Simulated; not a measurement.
**CH6BFN2O: one molecule under many settings**

How do the results and run time of CH6BFN2O respond when the settings are drawn wide?

Computed with an electronic-structure code, Gaussian basis. Level: the settings change from run to run.

## (1) The molecule

The structure was relaxed beforehand with PBE0-D4 in a triple-zeta def2 set.

SMILES `NB(O)NCF`, 12 atoms, charge 0, spin multiplicity 1.

Atoms are counted from 1 here; the program's logs count them from 0.

Bond lengths: N1–B2 1.409 Å, N1–H7 1.004 Å, N1–H8 1.003 Å, B2–O3 1.378 Å, B2–N4 1.442 Å, O3–H9 0.958 Å, N4–C5 1.400 Å, N4–H10 1.006 Å, C5–F6 1.406 Å, C5–H11 1.092 Å, C5–H12 1.092 Å. Angles: B2–N1–H7 120.5°, B2–N1–H8 122.9°, H7–N1–H8 114.3°, N1–B2–O3 118.1°, N1–B2–N4 121.0°, O3–B2–N4 121.0°, B2–O3–H9 113.7°, B2–N4–C5 123.7°, B2–N4–H10 119.1°, C5–N4–H10 114.7°, N4–C5–F6 112.7°, N4–C5–H11 110.5°, N4–C5–H12 111.4°, F6–C5–H11 105.8°, F6–C5–H12 106.0°, H11–C5–H12 110.3°.

## (2) B2GP-PLYP/def2-SVP

Set apart from the defaults: a grid of angular degree 11, high accuracy, the search for lower states set to light.

in.yaml reads:

```yaml
crystal:
  periodic: [false, false, false]
  atoms:
    - {symbol: N, position_ang: [-0.499571, -1.410957, 0.681344]}
    - {symbol: B, position_ang: [0.549888, -0.474386, 0.601600]}
    - {symbol: O, position_ang: [1.688568, -0.712819, 1.339526]}
    - {symbol: N, position_ang: [0.450701, 0.679706, -0.256787]}
    - {symbol: C, position_ang: [-0.626435, 0.915709, -1.119238]}
    - {symbol: F, position_ang: [-1.771907, 1.373304, -0.444968]}
    - {symbol: H, position_ang: [-0.402967, -2.238201, 1.241806]}
    - {symbol: H, position_ang: [-1.445633, -1.191018, 0.429985]}
    - {symbol: H, position_ang: [2.430511, -0.160016, 1.093034]}
    - {symbol: H, position_ang: [1.014773, 1.488884, -0.056707]}
    - {symbol: H, position_ang: [-0.925488, -0.008635, -1.618322]}
    - {symbol: H, position_ang: [-0.385641, 1.683229, -1.857373]}
basis:
  gaussian: {orbitals: def2-SVP, final_grid: {core_spheres: 5, valence_spheres: 4, degree: 11}}
hamiltonian: {xc: {name: B2GP-PLYP}}
accuracy: high
scf: {lower_state_search: light}
output: {forces: true}
```

Started as:

```sh
> dft run in.yaml --threads 4 --pin off --events-out ev --progress --plain --max-ram 10444MiB
```

Output, shortened:

```text
Functional definition: B2GP-PLYP
  name "B2GP-PLYP"
  cite "Karton, Tarnopolsky, Lamère, Schatz & Martin, J. Phys. Chem. A 112, 12868 (2008) doi:10.1021/jp801805p"
  cite "Becke, Phys. Rev. A 38, 3098 (1988) doi:10.1103/PhysRevA.38.3098"
  cite "Lee, Yang & Parr, Phys. Rev. B 37, 785 (1988) doi:10.1103/PhysRevB.37.785"
[...]
2769 factors; integrals over basis functions are off by at most 9.7e-9 eV
[...]
mean field -9529.90853006 eV, -350.2176788758 hartree, gradient 3.3e-8 eV, S^2 0.000000; 0 other end points of the search recorded, 0 dependent functions left out
6 core orbitals not correlated: weight in the atoms' cores, before any rotation towards them, 1.000 or more for the frozen orbitals, at most 0.000 for the correlated occupied ones
reference -9529.90854224 eV, -350.2176793232 hartree; 18, 18 occupied and 90, 90 virtual orbitals, 2769 factors
second order -28.82548707 eV of doubles, -0.00000000 eV of singles
[...]
Total energy: -9540.28571758 eV, -350.5990334832 hartree
Atom 0 at    -0.499571    -1.410957     0.681344 Å, force     0.041661     0.064988    -0.119808 eV/Å
Atom 1 at     0.549888    -0.474386     0.601600 Å, force     0.150437    -0.051157     0.127801 eV/Å
Atom 2 at     1.688568    -0.712819     1.339526 Å, force    -0.065090    -0.058156     0.011397 eV/Å
Atom 3 at     0.450701     0.679706    -0.256787 Å, force     0.038770    -0.110515    -0.073509 eV/Å
Atom 4 at    -0.626435     0.915709    -1.119238 Å, force    -0.342556     0.192539     0.233977 eV/Å
Atom 5 at    -1.771907     1.373304    -0.444968 Å, force     0.123658    -0.090919    -0.055752 eV/Å
Atom 6 at    -0.402967    -2.238201     1.241806 Å, force     0.034491    -0.148293     0.120744 eV/Å
Atom 7 at    -1.445633    -1.191018     0.429985 Å, force    -0.225528     0.052050    -0.029615 eV/Å
Atom 8 at     2.430511    -0.160016     1.093034 Å, force     0.013763     0.039796    -0.028214 eV/Å
Atom 9 at     1.014773     1.488884    -0.056707 Å, force     0.144244     0.189119     0.036963 eV/Å
Atom 10 at    -0.925488    -0.008635    -1.618322 Å, force     0.061070    -0.201413    -0.073168 eV/Å
Atom 11 at    -0.385641     1.683229    -1.857373 Å, force     0.025080     0.121963    -0.150816 eV/Å
Dipole moment:     0.288453     0.086442    -0.223893 e Å
```

Run time: 3.8 s. Hardware: 4 threads of Intel Xeon 6975P-C, shared host; peak memory 0.63 GiB.

Largest force 0.457 eV/Å, dipole 1.80 D.

## (3) PBE0/def2-mTZVPP

This run has charge -1, multiplicity 2.

in.yaml, as its differences from that of step 2:

```diff
@@ -16,6 +16,6 @@
 basis:
-  gaussian: {orbitals: def2-SVP, final_grid: {core_spheres: 5, valence_spheres: 4, degree: 11}}
-hamiltonian: {xc: {name: B2GP-PLYP}}
-accuracy: high
-scf: {lower_state_search: light}
+  gaussian: {orbitals: def2-mTZVPP}
+total_charge: -1
+magnetization: {spin_polarized: true, initial_magnetization: 1}
+hamiltonian: {xc: {name: PBE0}}
 output: {forces: true}
```

Launched as before.

Output, shortened:

```text
Functional definition: PBE0
  name "PBE0"
  cite "Adamo & Barone, J. Chem. Phys. 110, 6158 (1999) doi:10.1063/1.478522"
  cite "Perdew, Burke & Ernzerhof, Phys. Rev. Lett. 77, 3865 (1996) doi:10.1103/PhysRevLett.77.3865"
  parent pbe
[...]
1328 factors; their error is unknown
[...]
mean field -9549.65399044 eV, -350.9433111607 hartree, gradient 2.4e-5 eV, S^2 0.750622; 3 other end points of the search recorded, 0 dependent functions left out
[...]
reference -9549.65402382 eV, -350.9433123876 hartree; 25, 24 occupied and 139, 140 virtual orbitals, 1328 factors
Total energy: -9549.65402382 eV, -350.9433123876 hartree
Atom 0 at    -0.499571    -1.410957     0.681344 Å, force    -0.573226    -0.402941    -0.145728 eV/Å
Atom 1 at     0.549888    -0.474386     0.601600 Å, force     2.097262     0.463672     0.398771 eV/Å
Atom 2 at     1.688568    -0.712819     1.339526 Å, force    -1.692637    -0.949293     0.248923 eV/Å
Atom 3 at     0.450701     0.679706    -0.256787 Å, force    -1.067995    -0.183767    -0.605090 eV/Å
Atom 4 at    -0.626435     0.915709    -1.119238 Å, force     0.976873    -0.442721     0.233717 eV/Å
Atom 5 at    -1.771907     1.373304    -0.444968 Å, force    -0.873786     0.341302     0.110286 eV/Å
Atom 6 at    -0.402967    -2.238201     1.241806 Å, force     0.103228    -0.041566     0.102973 eV/Å
Atom 7 at    -1.445633    -1.191018     0.429985 Å, force    -0.154581     0.101914     0.010500 eV/Å
Atom 8 at     2.430511    -0.160016     1.093034 Å, force     0.772764     0.889813    -0.475269 eV/Å
Atom 9 at     1.014773     1.488884    -0.056707 Å, force     0.472903     0.105538     0.204781 eV/Å
Atom 10 at    -0.925488    -0.008635    -1.618322 Å, force    -0.075577    -0.020969    -0.040299 eV/Å
Atom 11 at    -0.385641     1.683229    -1.857373 Å, force     0.014771     0.139018    -0.043566 eV/Å
Dipole moment:    -1.029078     0.088774    -0.640769 e Å
```

It took 3.5 s on 4 threads of Intel Xeon 6975P-C, shared host; peak memory 0.53 GiB.

Largest force 2.185 eV/Å, ⟨S²⟩ 0.751.

## (4) PBE0/6-31G

This run has atoms shaken by 0.15 Å, a grid of angular degree 47.

in.yaml reads:

```yaml
crystal:
  periodic: [false, false, false]
  atoms:
    - {symbol: N, position_ang: [-0.530561, -1.507898, 0.427771]}
    - {symbol: B, position_ang: [0.545575, -0.656473, 0.753413]}
    - {symbol: O, position_ang: [1.550263, -0.433737, 1.249667]}
    - {symbol: N, position_ang: [0.423708, 0.659472, 0.087867]}
    - {symbol: C, position_ang: [-0.655781, 1.066597, -1.063781]}
    - {symbol: F, position_ang: [-1.593876, 1.501494, -0.480562]}
    - {symbol: H, position_ang: [-0.224016, -2.042529, 1.323936]}
    - {symbol: H, position_ang: [-1.696067, -1.112719, 0.543063]}
    - {symbol: H, position_ang: [2.523025, 0.134476, 0.997560]}
    - {symbol: H, position_ang: [1.166445, 1.402409, 0.098336]}
    - {symbol: H, position_ang: [-1.053933, -0.057838, -1.827556]}
    - {symbol: H, position_ang: [-0.133361, 1.537941, -1.626516]}
basis:
  gaussian: {orbitals: 6-31G, final_grid: {core_spheres: 20, valence_spheres: 16, degree: 47}}
hamiltonian: {xc: {name: PBE0}}
```

Launched as before.

Output:

```text
Functional definition: PBE0
  name "PBE0"
  cite "Adamo & Barone, J. Chem. Phys. 110, 6158 (1999) doi:10.1063/1.478522"
  cite "Perdew, Burke & Ernzerhof, Phys. Rev. Lett. 77, 3865 (1996) doi:10.1103/PhysRevLett.77.3865"
  parent pbe
  parameter a = 0.25
  parameter kappa = 0.804
  parameter beta = 0.06672455060314922
  exchange = (1 - a)*pbe_x(kappa = kappa, mu = beta*pi^2/3) + a*exact_x
  correlation = pbe_c(beta = beta)
859 factors; integrals over basis functions are off by at most 2.0e-4 eV
mean field evaluation 1: about -9523.1520 eV, gradient 7.4e1 eV
mean field evaluation 2: about -9510.6589 eV, gradient 1.0e2 eV
mean field evaluation 4: about -9534.3600 eV, gradient 4.9e0 eV
mean field evaluation 8: about -9534.7012 eV, gradient 3.7e-1 eV
mean field evaluation 16: about -9534.7015 eV, gradient 1.6e-4 eV
mean field -9534.70147038 eV, -350.3938161838 hartree, gradient 2.7e-5 eV, S^2 0.000000; 0 other end points of the search recorded, 0 dependent functions left out
reference -9534.70148868 eV, -350.3938168561 hartree; 24, 24 occupied and 42, 42 virtual orbitals, 859 factors
Total energy: -9534.70148868 eV, -350.3938168561 hartree
```

Wall time 0.95 s (4 threads of Intel Xeon 6975P-C, shared host).

## (5) wB97/cc-pVDZ

in.yaml reads:

```yaml
crystal:
  periodic: [false, false, false]
  atoms:
    - {symbol: N, position_ang: [-0.499571, -1.410957, 0.681344]}
    - {symbol: B, position_ang: [0.549888, -0.474386, 0.601600]}
    - {symbol: O, position_ang: [1.688568, -0.712819, 1.339526]}
    - {symbol: N, position_ang: [0.450701, 0.679706, -0.256787]}
    - {symbol: C, position_ang: [-0.626435, 0.915709, -1.119238]}
    - {symbol: F, position_ang: [-1.771907, 1.373304, -0.444968]}
    - {symbol: H, position_ang: [-0.402967, -2.238201, 1.241806]}
    - {symbol: H, position_ang: [-1.445633, -1.191018, 0.429985]}
    - {symbol: H, position_ang: [2.430511, -0.160016, 1.093034]}
    - {symbol: H, position_ang: [1.014773, 1.488884, -0.056707]}
    - {symbol: H, position_ang: [-0.925488, -0.008635, -1.618322]}
    - {symbol: H, position_ang: [-0.385641, 1.683229, -1.857373]}
basis:
  gaussian: {orbitals: cc-pVDZ}
hamiltonian: {xc: {name: wB97}}
output: {forces: true}
```

Launched as before.

Output, shortened:

```text
Functional definition: wB97
  name "wB97"
  cite "Chai & Head-Gordon, J. Chem. Phys. 128, 084106 (2008) doi:10.1063/1.2834918"
  cite "Becke, J. Chem. Phys. 107, 8554 (1997) doi:10.1063/1.475007"
[...]
  # The coefficients of nought are those of the uniform gas.
[...]
      + integral(e_c_pw_opposite_spin*poly(b97_u_opposite, 1, cos1, cos2, cos3, cos4))
1349 factors; their error is unknown
416 factors; integrals over basis functions are off by at most 1.6e-5 eV
[...]
mean field -9557.36614236 eV, -351.2267275162 hartree, gradient 4.1e-5 eV, S^2 0.000000; 0 other end points of the search recorded, 0 dependent functions left out
[...]
reference -9557.36613353 eV, -351.2267271919 hartree; 24, 24 occupied and 90, 90 virtual orbitals, 1349 factors
Total energy: -9557.36613353 eV, -351.2267271919 hartree
[...]
Atom 2 at     1.688568    -0.712819     1.339526 Å, force     0.211623    -0.265917     0.340477 eV/Å
Atom 3 at     0.450701     0.679706    -0.256787 Å, force     0.177473    -0.008306    -0.124359 eV/Å
Atom 4 at    -0.626435     0.915709    -1.119238 Å, force    -0.154775     0.081150     0.133545 eV/Å
Atom 5 at    -1.771907     1.373304    -0.444968 Å, force    -0.220541     0.035867     0.169810 eV/Å
Atom 6 at    -0.402967    -2.238201     1.241806 Å, force     0.026236    -0.256309     0.202775 eV/Å
Atom 7 at    -1.445633    -1.191018     0.429985 Å, force    -0.335711     0.130766    -0.087187 eV/Å
Atom 8 at     2.430511    -0.160016     1.093034 Å, force     0.141026     0.164609    -0.088279 eV/Å
Atom 9 at     1.014773     1.488884    -0.056707 Å, force     0.165939     0.246645     0.083735 eV/Å
Atom 10 at    -0.925488    -0.008635    -1.618322 Å, force    -0.062909    -0.352669    -0.177119 eV/Å
Atom 11 at    -0.385641     1.683229    -1.857373 Å, force     0.119443     0.234411    -0.281238 eV/Å
Dipole moment:     0.281850     0.081849    -0.208472 e Å
```

It took 1.8 s on 4 threads of Intel Xeon 6975P-C, shared host.

Largest force 0.481 eV/Å, dipole 1.73 D.

[end of part 1 of 2]
